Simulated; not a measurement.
**CsRb3: a listed cell, distorted in several ways**

A set of self-consistent runs on CsRb3 under distortions that keep the symmetry, other functionals, to map its energy surface near the listed cell.

Program: an electronic-structure code. Level of theory: DFT PBEsol, scalar-relativistic, plane waves, PAW. These are calculated values, not measurements.

### 1 The system as given

Symmetry: I4/mmm, No. 139, tetragonal system. Conventional cell: a = 7.403 Å, b = 7.403 Å, c = 14.835 Å, α = 90.00°, β = 90.00°, γ = 90.00°.

As a file:

```
Cs Rb
1.0
    -3.70127    3.70127    7.41769
     3.70127   -3.70127    7.41769
     3.70127    3.70127   -7.41769
Cs Rb
1 3
Cartesian
  0.0000 0.0000 0.0000
  0.0000 3.7013 3.7088
  3.7013 0.0000 3.7088
  0.0000 0.0000 7.4177
```

The structure comes from the Materials Project (structure only).

### 2 Another functional, on a distorted cell: LDA

The change: strain xx, yy, zz, yz, xz, xy = +0.5, +0.5, +6.5, +0.0, +0.0, +0.0 %.

The input, input.yaml:

```yaml
crystal:
  lattice:
    - [-3.7207337142, 3.7207337142, 7.9017681298]
    - [3.7207337142, -3.7207337142, 7.9017681298]
    - [3.7207337142, 3.7207337142, -7.9017681298]
  atoms:
    - { symbol: Cs, position: [0.0, 0.0, 0.0] }
    - { symbol: Rb, position: [0.75, 0.25, 0.5] }
    - { symbol: Rb, position: [0.25, 0.75, 0.5] }
    - { symbol: Rb, position: [0.5, 0.5, 0.0] }
basis:
  ecutwfc: 420
kpoints:
  mp_grid: { grid: [8, 8, 8] }
hamiltonian:
  xc: lda
scf:
  occupations: { method: gaussian, width: 0.1 }
output:
  forces: true
  stress: true
  eigenvalues: true
```

Launch:

```bash
$ dft run input.yaml --threads 1 --pin off --max-ram 1331MiB --backend cpu --events-out ev --progress --plain --runs-dir out
```

What it wrote, cut to the lines that bear on the results:

```text
Warning: RAYON_NUM_THREADS=1 ignored (pool sized by the plan → 1); use --threads N
[...]
Pseudopotentials: kind: paw
Pseudopotential: Cs, paw, valence charge 9, recommended cutoff 420 eV (normal), Cs.paw
Pseudopotential: Rb, paw, valence charge 9, recommended cutoff 420 eV (normal), Rb.paw
Functional definition: SPW92
[...]
Crystal: 4 atoms, lattice volume = 437.564 Å³
Basis set: ecut = 420 eV, 8595 PW (Γ)
Bands: 22, of which v1, the nominal top of the filled ones, is band 18 counted from 1 (17 counted from 0)
Symmetry: 16 space group operations
Space group: I4/mmm (ITA 139), of the structure as read, at distance tolerance 7.6e-5 Å
k-points: 59 of 512
[...]
SCF iter   1: F=—  HF=-15016.919702 eV  |F-HF|=—  |Δ(HF+E_count)|=         —  Δρ=2.35e-3  dr2=1.57e-2  ethr=1.77e-3  ⟨swp⟩=6.7  Hψ=6264  notcnv=0
[...]
SCF iter   8: F=-15016.915509 eV  HF=-15016.915509 eV  |F-HF|=1.13e-8  |Δ(HF+E_count)|=   2.68e-8  Δρ=1.97e-6  dr2=3.40e-8  ethr=2.78e-10  ⟨swp⟩=9.4  Hψ=6489  notcnv=0
[...]
SCF converged after 8 iterations
Free energy (F): -15016.915509 eV
[...]
E sigma→0 (E₀):  -15016.905345 eV
Entropy (-TS):   -0.020328 eV (-5.082 meV/atom)
Fermi energy:    1.339932 eV
[...]
--- Forces (eV/Å), atoms counted from 1 ---
  atom   1  Cs    -0.00000000     0.00000000    -0.00000000
  atom   2  Rb    -0.00000000    -0.00000000    -0.00000000
  atom   3  Rb     0.00000000     0.00000000     0.00000000
  atom   4  Rb    -0.00000000     0.00000000     0.00000000
[...]
--- Stress (GPa, compression-positive) ---
       -0.532017      -0.000000      -0.000000
       -0.000000      -0.532017      -0.000000
       -0.000000       0.000000      -0.579226
  P = ⅓ Tr σ = -0.5478 GPa (-5.478 kbar)
--- Band table (eV; the first three rows and the last of 59) ---
  k-point 0: bands = ["-27.6154", "-27.6140", "-27.6136", "-22.5951", "-11.6998", "-11.6987", "-11.6987", "-11.6910", "-11.6910", "-11.6827", "-11.6683", "-11.6683", "-11.6654", "-9.3194", "-9.3180", "-9.3180", "-0.4089", "1.7672", "2.2878", "2.4244", "2.6496", "2.6496"]
[...]
```

Wall time 70 s (1 thread of an x86-64 CPU, shared host); peak memory 0.8 GiB.

### 3 A distortion that keeps the symmetry

Against the listed cell: strain xx, yy, zz, yz, xz, xy = +1.1, +1.1, -7.9, +0.0, +0.0, +0.0 %.

Edit input.yaml of step 2 so:

```diff
@@ -2,5 +2,5 @@
   lattice:
-    - [-3.7207337142, 3.7207337142, 7.9017681298]
-    - [3.7207337142, -3.7207337142, 7.9017681298]
-    - [3.7207337142, 3.7207337142, -7.9017681298]
+    - [-3.7405354823, 3.7405354823, 6.8287993147]
+    - [3.7405354823, -3.7405354823, 6.8287993147]
+    - [3.7405354823, 3.7405354823, -6.8287993147]
   atoms:
@@ -15,3 +15,3 @@
 hamiltonian:
-  xc: lda
+  xc: pbesol
 scf:
```

Launch:

```bash
$ dft run input.yaml --threads 1 --pin off --max-ram 1331MiB --backend cpu --events-out ev --progress --plain --runs-dir out
```

What it wrote, cut to the lines that bear on the results:

```text
Warning: RAYON_NUM_THREADS=1 ignored (pool sized by the plan → 1); use --threads N
[...]
Pseudopotentials: kind: paw
Pseudopotential: Cs, paw, valence charge 9, recommended cutoff 420 eV (normal), Cs.paw
Pseudopotential: Rb, paw, valence charge 9, recommended cutoff 420 eV (normal), Rb.paw
Functional definition: PBEsol
[...]
Crystal: 4 atoms, lattice volume = 382.183 Å³
Basis set: ecut = 420 eV, 7455 PW (Γ), exchange–correlation on 120×120×120 points (8 copies of the dense FFT grid, shifted against one another)
Bands: 22, of which v1, the nominal top of the filled ones, is band 18 counted from 1 (17 counted from 0)
Symmetry: 16 space group operations
Space group: I4/mmm (ITA 139), of the structure as read, at distance tolerance 7.3e-5 Å
k-points: 59 of 512
[...]
SCF iter   1: F=—  HF=-15236.779351 eV  |F-HF|=—  |Δ(HF+E_count)|=         —  Δρ=7.95e-4  dr2=7.16e-3  ethr=1.77e-3  ⟨swp⟩=6.6  Hψ=6191  notcnv=0
[...]
SCF iter   7: F=-15236.777932 eV  HF=-15236.777932 eV  |F-HF|=2.03e-8  |Δ(HF+E_count)|=   6.11e-8  Δρ=2.41e-6  dr2=5.44e-8  ethr=2.78e-10  ⟨swp⟩=7.5  Hψ=7680  notcnv=0
[...]
SCF converged after 7 iterations
Free energy (F): -15236.777932 eV
[...]
E sigma→0 (E₀):  -15236.767927 eV
Entropy (-TS):   -0.020010 eV (-5.002 meV/atom)
Fermi energy:    2.007805 eV
[...]
--- Forces (eV/Å), atoms counted from 1 ---
  atom   1  Cs     0.00000000     0.00000000     0.00000000
  atom   2  Rb    -0.00000000     0.00000000     0.00000000
  atom   3  Rb     0.00000000     0.00000000     0.00000000
  atom   4  Rb     0.00000000     0.00000000    -0.00000000
[...]
--- Stress (GPa, compression-positive) ---
       -0.111469       0.000000       0.000000
        0.000000      -0.111469       0.000000
        0.000000      -0.000000      -0.098846
  P = ⅓ Tr σ = -0.1073 GPa (-1.073 kbar)
--- Band table (eV; the first three rows and the last of 59) ---
[... band rows left out ...]
[...]
```

Run time: 59 s. Hardware: 1 thread of an x86-64 CPU, shared host; peak memory 0.79 GiB.

### 4 A distortion that keeps the symmetry

What differs from the listed cell: strain xx, yy, zz, yz, xz, xy = +5.8, +5.8, +2.8, +0.0, +0.0, +0.0 %.

Edit input.yaml of step 3 so:

```diff
@@ -2,5 +2,5 @@
   lattice:
-    - [-3.7405354823, 3.7405354823, 6.8287993147]
-    - [3.7405354823, -3.7405354823, 6.8287993147]
-    - [3.7405354823, 3.7405354823, -6.8287993147]
+    - [-3.9157903829, 3.9157903829, 7.625088304]
+    - [3.9157903829, -3.9157903829, 7.625088304]
+    - [3.9157903829, 3.9157903829, -7.625088304]
   atoms:
```

Launch:

```bash
$ dft run input.yaml --threads 1 --pin off --max-ram 1331MiB --backend cpu --events-out ev --progress --plain --runs-dir out
```

What it wrote, cut to the lines that bear on the results:

```text
Warning: RAYON_NUM_THREADS=1 ignored (pool sized by the plan → 1); use --threads N
[...]
Pseudopotentials: kind: paw
Pseudopotential: Cs, paw, valence charge 9, recommended cutoff 420 eV (normal), Cs.paw
Pseudopotential: Rb, paw, valence charge 9, recommended cutoff 420 eV (normal), Rb.paw
Functional definition: PBEsol
[...]
Crystal: 4 atoms, lattice volume = 467.675 Å³
Basis set: ecut = 420 eV, 9157 PW (Γ), exchange–correlation on 128×128×128 points (8 copies of the dense FFT grid, shifted against one another)
Bands: 22, of which v1, the nominal top of the filled ones, is band 18 counted from 1 (17 counted from 0)
Symmetry: 16 space group operations
Space group: I4/mmm (ITA 139), of the structure as read, at distance tolerance 7.8e-5 Å
k-points: 59 of 512
[...]
SCF iter   1: F=—  HF=-15236.625535 eV  |F-HF|=—  |Δ(HF+E_count)|=         —  Δρ=6.47e-4  dr2=4.42e-3  ethr=1.77e-3  ⟨swp⟩=6.7  Hψ=6182  notcnv=0
[...]
SCF iter   7: F=-15236.625057 eV  HF=-15236.625056 eV  |F-HF|=3.74e-8  |Δ(HF+E_count)|=   5.77e-8  Δρ=2.31e-6  dr2=6.05e-8  ethr=2.78e-10  ⟨swp⟩=7.4  Hψ=7308  notcnv=0
[...]
SCF converged after 7 iterations
Free energy (F): -15236.625057 eV
[...]
E sigma→0 (E₀):  -15236.614732 eV
Entropy (-TS):   -0.020649 eV (-5.162 meV/atom)
Fermi energy:    1.249975 eV
[...]
--- Forces (eV/Å), atoms counted from 1 ---
  atom   1  Cs    -0.00000000     0.00000000     0.00000000
  atom   2  Rb     0.00000000    -0.00000000     0.00000000
  atom   3  Rb     0.00000000    -0.00000000     0.00000000
  atom   4  Rb    -0.00000000     0.00000000    -0.00000000
[...]
--- Stress (GPa, compression-positive) ---
       -0.420164      -0.000000       0.000000
       -0.000000      -0.420164      -0.000000
        0.000000       0.000000      -0.410718
  P = ⅓ Tr σ = -0.4170 GPa (-4.170 kbar)
--- Band table (eV; the first three rows and the last of 59) ---
[... band rows left out ...]
[...]
```

Wall time 75 s (1 thread of an x86-64 CPU, shared host); peak memory 0.9 GiB.

### 5 Results

| step | case | energy (meV/atom) | pressure (GPa) | largest force (eV/Å) | gap on the mesh (eV) |
| --- | --- | --- | --- | --- | --- |
| 2 | another functional, on a distorted cell: LDA | n/a | -0.5 | 0.00 | 0.00 |
| 3 | a distortion that keeps the symmetry | +0.0 | -0.1 | 0.00 | 0.00 |
| 4 | a distortion that keeps the symmetry | +38.3 | -0.4 | 0.00 | 0.00 |

Energies are counted from step 3, with the smearing taken to zero. Other atoms or functionals have another zero of energy (n/a). A gap of 0.00 means none on the mesh at this level.

The distorted cells of the listed formula and level show no gap on the mesh.
